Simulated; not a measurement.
# C₂H₂FGaS: single points with varied inputs

Aim: run C₂H₂FGaS under a spread of inputs, and see what each costs and gives.

The runs use an electronic-structure code, Gaussian basis; the settings change from run to run.

## (1) The relaxed structure

The geometry comes from an earlier relaxation with PBE0-D4 in a triple-zeta def2 set; it is a stationary point, not always the lowest conformer.

SMILES `C#C[S][GaH][F]`, 7 atoms, charge 0, spin multiplicity 1.

Atoms are counted from 1 here; the program's logs count them from 0.

Bond lengths: C1–C2 1.203 Å, C1–H6 1.064 Å, C2–S3 1.680 Å, S3–Ga4 2.208 Å, Ga4–F5 1.745 Å, Ga4–H7 1.547 Å. Angles: C2–C1–H6 179.3°, C1–C2–S3 176.8°, C2–S3–Ga4 100.1°, S3–Ga4–F5 116.0°, S3–Ga4–H7 124.0°, F5–Ga4–H7 120.0°.

## (2) SVWN5/def2-SVPD

Set apart from the defaults: unrestricted orbitals.

in.yaml

```yaml
crystal:
  periodic: [false, false, false]
  atoms:
    - {symbol: C, position_ang: [-0.061374, 0.419249, 2.154505]}
    - {symbol: C, position_ang: [0.368654, -0.222835, 1.232354]}
    - {symbol: S, position_ang: [1.019953, -1.167956, 0.005144]}
    - {symbol: Ga, position_ang: [0.002770, -0.285715, -1.744547]}
    - {symbol: F, position_ang: [-1.095597, 1.027532, -1.408511]}
    - {symbol: H, position_ang: [-0.448851, 0.993994, 2.961933]}
    - {symbol: H, position_ang: [0.214434, -0.764279, -3.200887]}
basis:
  gaussian: {orbitals: def2-SVPD}
magnetization: {spin_polarized: true, initial_magnetization: 0}
hamiltonian: {xc: {name: SVWN5}}
```

Run with:

```bash
$ dft run in.yaml --threads 4 --pin off --events-out ev --progress --plain --max-ram 10444MiB
```

Log:

```text
Functional definition: SVWN5
  name "SVWN5"
  cite "Dirac, Proc. Camb. Phil. Soc. 26, 376 (1930) doi:10.1017/S0305004100016108"
  cite "Slater, Phys. Rev. 81, 385 (1951) doi:10.1103/PhysRev.81.385"
  cite "Vosko, Wilk & Nusair, Can. J. Phys. 58, 1200 (1980) doi:10.1139/p80-159"
  exchange = slater_x
  correlation = vwn5_c
1336 factors; their error is unknown
mean field evaluation 1: about -67856.5020 eV, gradient 5.1e1 eV
mean field evaluation 2: about -67714.0973 eV, gradient 1.5e2 eV
mean field evaluation 4: about -67866.0559 eV, gradient 1.6e1 eV
mean field evaluation 8: about -67867.4708 eV, gradient 4.7e-1 eV
mean field evaluation 16: about -67867.4279 eV, gradient 1.4e-3 eV
mean field -67867.42788233 eV, -2494.0819724807 hartree, gradient 3.9e-5 eV, S^2 0.000000; 0 other end points of the search recorded, 0 dependent functions left out
reference -67867.42793187 eV, -2494.0819743014 hartree; 35, 35 occupied and 109, 109 virtual orbitals, 1336 factors
Total energy: -67867.42793187 eV, -2494.0819743014 hartree
```

Run time: 1.4 s. Hardware: 4 threads of Arm Neoverse V1, shared host.

⟨S²⟩ 0.000.

## (3) B2GP-PLYP/cc-pVTZ

Options: atoms shaken by 0.08 Å, high accuracy.

in.yaml

```yaml
crystal:
  periodic: [false, false, false]
  atoms:
    - {symbol: C, position_ang: [-0.152841, 0.240713, 2.162590]}
    - {symbol: C, position_ang: [0.275256, -0.175793, 1.270535]}
    - {symbol: S, position_ang: [1.029146, -1.190115, 0.015518]}
    - {symbol: Ga, position_ang: [0.165793, -0.350369, -1.688646]}
    - {symbol: F, position_ang: [-1.071670, 0.891262, -1.281362]}
    - {symbol: H, position_ang: [-0.594626, 1.049529, 3.090059]}
    - {symbol: H, position_ang: [0.208040, -0.626386, -3.117302]}
basis:
  gaussian: {orbitals: cc-pVTZ}
hamiltonian: {xc: {name: B2GP-PLYP}}
accuracy: high
output: {forces: true}
```

Same command.

Log:

```text
Functional definition: B2GP-PLYP
  name "B2GP-PLYP"
  cite "Karton, Tarnopolsky, Lamère, Schatz & Martin, J. Phys. Chem. A 112, 12868 (2008) doi:10.1021/jp801805p"
  cite "Becke, Phys. Rev. A 38, 3098 (1988) doi:10.1103/PhysRevA.38.3098"
  cite "Lee, Yang & Parr, Phys. Rev. B 37, 785 (1988) doi:10.1103/PhysRevB.37.785"
  parameter a = 0.65
  parameter c = 0.36
  exchange = (1 - a)*b88_x + a*exact_x
  correlation = (1 - c)*lyp_c + c*(mp2_os + mp2_ss)
3201 factors; integrals over basis functions are off by at most 7.9e-9 eV
mean field evaluation 1: about -67998.1774 eV, gradient 5.6e1 eV
mean field evaluation 2: about -67998.4884 eV, gradient 5.5e1 eV
mean field evaluation 4: about -68004.4549 eV, gradient 6.2e0 eV
mean field evaluation 8: about -68004.5326 eV, gradient 4.5e-1 eV
mean field evaluation 16: about -68004.5332 eV, gradient 5.6e-4 eV
mean field -68004.53318970 eV, -2499.1204995931 hartree, gradient 6.1e-8 eV, S^2 0.000000; 0 other end points of the search recorded, 0 dependent functions left out
17 core orbitals not correlated: weight in the atoms' cores, before any rotation towards them, 1.000 or more for the frozen orbitals, at most 0.000 for the correlated occupied ones
reference -68004.53320982 eV, -2499.1205003328 hartree; 18, 18 occupied and 160, 160 virtual orbitals, 3201 factors
second order -27.50762107 eV of doubles, -0.00000000 eV of singles
the calculation of the forces begins
Total energy: -68014.43595341 eV, -2499.4844194473 hartree
Atom 0 at    -0.152841     0.240713     2.162590 Å, force    -9.705388    12.062426    20.166642 eV/Å
Atom 1 at     0.275256    -0.175793     1.270535 Å, force     8.757939    -9.704629   -17.731971 eV/Å
Atom 2 at     1.029146    -1.190115     0.015518 Å, force     0.249749     0.306148     2.662392 eV/Å
Atom 3 at     0.165793    -0.350369    -1.688646 Å, force    -2.044450     1.888596     0.224834 eV/Å
Atom 4 at    -1.071670     0.891262    -1.281362 Å, force     0.737602    -0.599966    -0.228165 eV/Å
Atom 5 at    -0.594626     1.049529     3.090059 Å, force     1.687554    -3.537323    -3.584428 eV/Å
Atom 6 at     0.208040    -0.626386    -3.117302 Å, force     0.316994    -0.415252    -1.509306 eV/Å
Dipole moment:     0.273252    -0.173844    -0.088704 e Å
```

Wall time 39 s (4 threads of Arm Neoverse V1, shared host); peak memory 1.1 GiB.

Largest force 25.424 eV/Å, dipole 1.61 D.

## (4) r2SCAN/ANO-RCC-VTZP

Set apart from the defaults: a grid of angular degree 23, D3(BJ) with three-body dispersion.

in.yaml

```yaml
crystal:
  periodic: [false, false, false]
  atoms:
    - {symbol: C, position_ang: [-0.061374, 0.419249, 2.154505]}
    - {symbol: C, position_ang: [0.368654, -0.222835, 1.232354]}
    - {symbol: S, position_ang: [1.019953, -1.167956, 0.005144]}
    - {symbol: Ga, position_ang: [0.002770, -0.285715, -1.744547]}
    - {symbol: F, position_ang: [-1.095597, 1.027532, -1.408511]}
    - {symbol: H, position_ang: [-0.448851, 0.993994, 2.961933]}
    - {symbol: H, position_ang: [0.214434, -0.764279, -3.200887]}
basis:
  gaussian: {orbitals: ANO-RCC-VTZP, final_grid: {core_spheres: 8, valence_spheres: 7, degree: 23}}
hamiltonian: {xc: {name: r2SCAN}, dispersion: d3bjatm}
```

The command is unchanged.

Log:

```text
Functional definition: r2SCAN
  name "r2SCAN"
  cite "Furness, Kaplan, Ning, Perdew & Sun, J. Phys. Chem. Lett. 11, 8208 (2020) doi:10.1021/acs.jpclett.0c02405"
  cite "Furness, Kaplan, Ning, Perdew & Sun, J. Phys. Chem. Lett. 11, 9248 (2020) doi:10.1021/acs.jpclett.0c03077"
  parent r2scan
  parameter k0 = 0.174
  parameter k1 = 0.065
  parameter a1 = 4.9479
  exchange = r2scan_x(k0 = k0, k1 = k1, a1 = a1)
  correlation = r2scan_c
1517 factors; their error is unknown
mean field evaluation 1: about -68575.3721 eV, gradient 7.4e1 eV
mean field evaluation 2: about -68443.8246 eV, gradient 2.1e2 eV
mean field evaluation 4: about -68585.2285 eV, gradient 2.3e1 eV
mean field evaluation 8: about -68586.3896 eV, gradient 3.6e-1 eV
mean field evaluation 16: about -68586.3355 eV, gradient 1.4e-3 eV
mean field -68586.33548301 eV, -2520.5013395128 hartree, gradient 4.8e-5 eV, S^2 0.000000; 0 other end points of the search recorded, 0 dependent functions left out
reference -68586.33550707 eV, -2520.5013403968 hartree; 35, 35 occupied and 160, 160 virtual orbitals, 1517 factors
Total energy: -68586.37953408 eV, -2520.5029583596 hartree
Relativity: scalar
```

Run time: 4.4 s. Hardware: 4 threads of Arm Neoverse V1, shared host; peak memory 0.35 GiB.

## (5) BHLYP/def2-TZVP

This run has high accuracy.

in.yaml, as its differences from that of step 4:

```diff
@@ -11,3 +11,5 @@
 basis:
-  gaussian: {orbitals: ANO-RCC-VTZP, final_grid: {core_spheres: 8, valence_spheres: 7, degree: 23}}
-hamiltonian: {xc: {name: r2SCAN}, dispersion: d3bjatm}
+  gaussian: {orbitals: def2-TZVP}
+hamiltonian: {xc: {name: BHLYP}}
+accuracy: high
+output: {forces: true}
```

The command is unchanged.

Log:

```text
Functional definition: BHLYP
  name "BHLYP"
  cite "Becke, J. Chem. Phys. 98, 1372 (1993) doi:10.1063/1.464304"
  cite "Becke, Phys. Rev. A 38, 3098 (1988) doi:10.1103/PhysRevA.38.3098"
  cite "Lee, Yang & Parr, Phys. Rev. B 37, 785 (1988) doi:10.1103/PhysRevB.37.785"
  parameter a = 0.5
  exchange = (1 - a)*b88_x + a*exact_x
  correlation = lyp_c
3103 factors; integrals over basis functions are off by at most 1.5e-8 eV
mean field evaluation 1: about -68028.9638 eV, gradient 5.8e1 eV
mean field evaluation 2: about -68024.5141 eV, gradient 7.8e1 eV
mean field evaluation 4: about -68035.6806 eV, gradient 4.3e0 eV
mean field evaluation 8: about -68035.8860 eV, gradient 5.0e-1 eV
mean field evaluation 16: about -68035.8867 eV, gradient 3.0e-4 eV
mean field -68035.88668867 eV, -2500.2727194282 hartree, gradient 9.0e-8 eV, S^2 0.000000; 0 other end points of the search recorded, 0 dependent functions left out
the calculation of the forces begins
reference -68035.88671642 eV, -2500.2727204481 hartree; 35, 35 occupied and 155, 155 virtual orbitals, 3103 factors
Total energy: -68035.88671642 eV, -2500.2727204481 hartree
Atom 0 at    -0.061374     0.419249     2.154505 Å, force     0.358666    -0.536303    -0.774115 eV/Å
Atom 1 at     0.368654    -0.222835     1.232354 Å, force    -0.495049     0.755005     1.160164 eV/Å
Atom 2 at     1.019953    -1.167956     0.005144 Å, force     0.006381    -0.019976    -0.078503 eV/Å
Atom 3 at     0.002770    -0.285715    -1.744547 Å, force    -0.120774     0.126763    -0.071905 eV/Å
Atom 4 at    -1.095597     1.027532    -1.408511 Å, force     0.149177    -0.181394    -0.064287 eV/Å
Atom 5 at    -0.448851     0.993994     2.961933 Å, force     0.124108    -0.184728    -0.262795 eV/Å
Atom 6 at     0.214434    -0.764279    -3.200887 Å, force    -0.022511     0.040633     0.091441 eV/Å
Dipole moment:     0.137206    -0.190798    -0.206929 e Å
```

Wall time 12 s (4 threads of Arm Neoverse V1, shared host); peak memory 0.96 GiB.

Largest force 1.470 eV/Å, dipole 1.50 D.

## (6) rPW86-PBE/6-31G

Set apart from the defaults: charge +1, multiplicity 2, restricted open-shell orbitals.

in.yaml, as its differences from that of step 5:

```diff
@@ -11,5 +11,6 @@
 basis:
-  gaussian: {orbitals: def2-TZVP}
-hamiltonian: {xc: {name: BHLYP}}
-accuracy: high
+  gaussian: {orbitals: 6-31G}
+total_charge: 1
+magnetization: {spin_polarized: false, initial_magnetization: 1}
+hamiltonian: {xc: {name: rPW86-PBE}}
 output: {forces: true}
```

Launched as before.

Log:

```text
Functional definition: rPW86-PBE
  name "rPW86-PBE"
  cite "Murray, Lee & Langreth, J. Chem. Theory Comput. 5, 2754 (2009) doi:10.1021/ct900365q"
  cite "Perdew, Burke & Ernzerhof, Phys. Rev. Lett. 77, 3865 (1996) doi:10.1103/PhysRevLett.77.3865"
  parent pbe
  exchange = rpw86_x
  correlation = pbe_c
791 factors; integrals over basis functions are off by at most 5.6e-4 eV
mean field evaluation 1: about -68039.4303 eV, gradient 8.8e1 eV
mean field evaluation 2: about -68039.4095 eV, gradient 8.8e1 eV
mean field evaluation 4: about -68045.4817 eV, gradient 6.3e1 eV
mean field evaluation 8: about -68055.8264 eV, gradient 6.1e0 eV
mean field evaluation 16: about -68055.9088 eV, gradient 3.3e-2 eV
mean field evaluation 32: about -67920.0674 eV, gradient 2.2e2 eV
mean field evaluation 64: about -68052.6716 eV, gradient 8.9e0 eV
mean field evaluation 96: about -68039.2757 eV, gradient 6.5e1 eV
mean field -68055.90885025 eV, -2501.0085202947 hartree, gradient 6.9e-6 eV, S^2 0.750000; 7 other end points of the search recorded, 0 dependent functions left out
the calculation of the forces begins
reference -68055.90897641 eV, -2501.0085249312 hartree; 35, 34 occupied and 38, 39 virtual orbitals, 791 factors
Total energy: -68055.90897641 eV, -2501.0085249312 hartree
Atom 0 at    -0.061374     0.419249     2.154505 Å, force    -1.307788     1.983170     2.992430 eV/Å
Atom 1 at     0.368654    -0.222835     1.232354 Å, force     1.230106    -1.844060    -2.682848 eV/Å
Atom 2 at     1.019953    -1.167956     0.005144 Å, force     1.410059    -1.343004     1.684173 eV/Å
Atom 3 at     0.002770    -0.285715    -1.744547 Å, force    -1.023797     0.678566    -3.053589 eV/Å
Atom 4 at    -1.095597     1.027532    -1.408511 Å, force    -0.264706     0.386341     0.512094 eV/Å
Atom 5 at    -0.448851     0.993994     2.961933 Å, force    -0.186021     0.270447     0.353647 eV/Å
Atom 6 at     0.214434    -0.764279    -3.200887 Å, force     0.142147    -0.131460     0.194094 eV/Å
Dipole moment:     0.299083    -0.207971     0.832504 e Å
```

It took 9.5 s on 4 threads of Arm Neoverse V1, shared host; peak memory 0.25 GiB.

Largest force 3.821 eV/Å.

(Part 1 of 2 ends here.)
